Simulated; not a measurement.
# The series with 16 electrons, Ac⁷³⁺ to Ds⁹⁴⁺

One table from this session's results is given with a row withheld; the runs are named, their logs left out.

Program: a radial shooting solver on a logarithmic mesh, Libxc functionals. Level of theory: Dirac Kohn-Sham, PBE, spin-unpolarised, spherical densities, point nucleus; open shells are shared between the two j in proportion to 2j + 1. These are calculated values, not measurements, unless marked.

**The system**

```
electrons     : 16
ions          : Ac⁷³⁺, U⁷⁶⁺, Am⁷⁹⁺, Cf⁸²⁺, Md⁸⁵⁺, Rf⁸⁸⁺, Bh⁹¹⁺, Ds⁹⁴⁺
configuration : NIST ground configuration of each
```

The first run:

Input:

```text
Z 89
configuration [Ne] 3s2 3p4 4s0 3d0
relativity Dirac
functional pbe,pbe
spin unpolarised
j_filling average
nucleus point
c 137.035999084
```

Steps of the session up to this table: Ac⁷³⁺, [Ne] 3s2 3p4; U⁷⁶⁺, [Ne] 3s2 3p4; Am⁷⁹⁺, [Ne] 3s2 3p4; Cf⁸²⁺, [Ne] 3s2 3p4; Md⁸⁵⁺, [Ne] 3s2 3p4; Rf⁸⁸⁺, [Ne] 3s2 3p4; Bh⁹¹⁺, [Ne] 3s2 3p4; Ds⁹⁴⁺, [Ne] 3s2 3p4.

One table of the session follows, with a row left open; its other results are not shown here.

```
  ion  E (hartree)  ε(3p1/2) (eV)  ε(3p3/2) (eV)  ε(3d3/2, empty) (eV)  ε(3d5/2, empty) (eV)
Ac⁷³⁺  -19099.7118       -10116.4        -9226.9               -8923.8               -8726.1
 U⁷⁶⁺            ?              ?              ?                     ?                     ?
Am⁷⁹⁺  -22286.1113       -12007.1       -10767.4              -10437.6              -10171.9
Cf⁸²⁺  -24020.9600       -13043.7       -11586.2              -11242.7              -10936.9
Md⁸⁵⁺  -25860.8852       -14148.0       -12437.8              -12080.5              -11730.1
Rf⁸⁸⁺  -27815.9369       -15326.2       -13322.6              -12951.4              -12551.6
Bh⁹¹⁺  -29898.4510       -16586.3       -14241.1              -13855.8              -13401.2
Ds⁹⁴⁺  -32123.8579       -17937.6       -15193.7              -14794.1              -14279.2
```

Q: Estimate the row for U⁷⁶⁺ from the others.

As computed: E (hartree): -20648.0211; ε(3p1/2) (eV): -11032.8; ε(3p3/2) (eV): -9981.1; ε(3d3/2, empty) (eV): -9664.7; ε(3d5/2, empty) (eV): -9435.0. In the column «E (hartree)» it lies between Am⁷⁹⁺ (-22286.1113) and Ac⁷³⁺ (-19099.7118).

From Ac⁷³⁺ to Ds⁹⁴⁺ the 3p3/2 level deepens by a factor 1.65 and shrinks by a factor 1.29. The order of these tabulated levels, which need not hold every outer shell, does not change along the series.

Timing: 8 timed runs behind this took 0.09 to 0.13 s of wall time each (median 0.11 s), on one thread (processor not recorded).
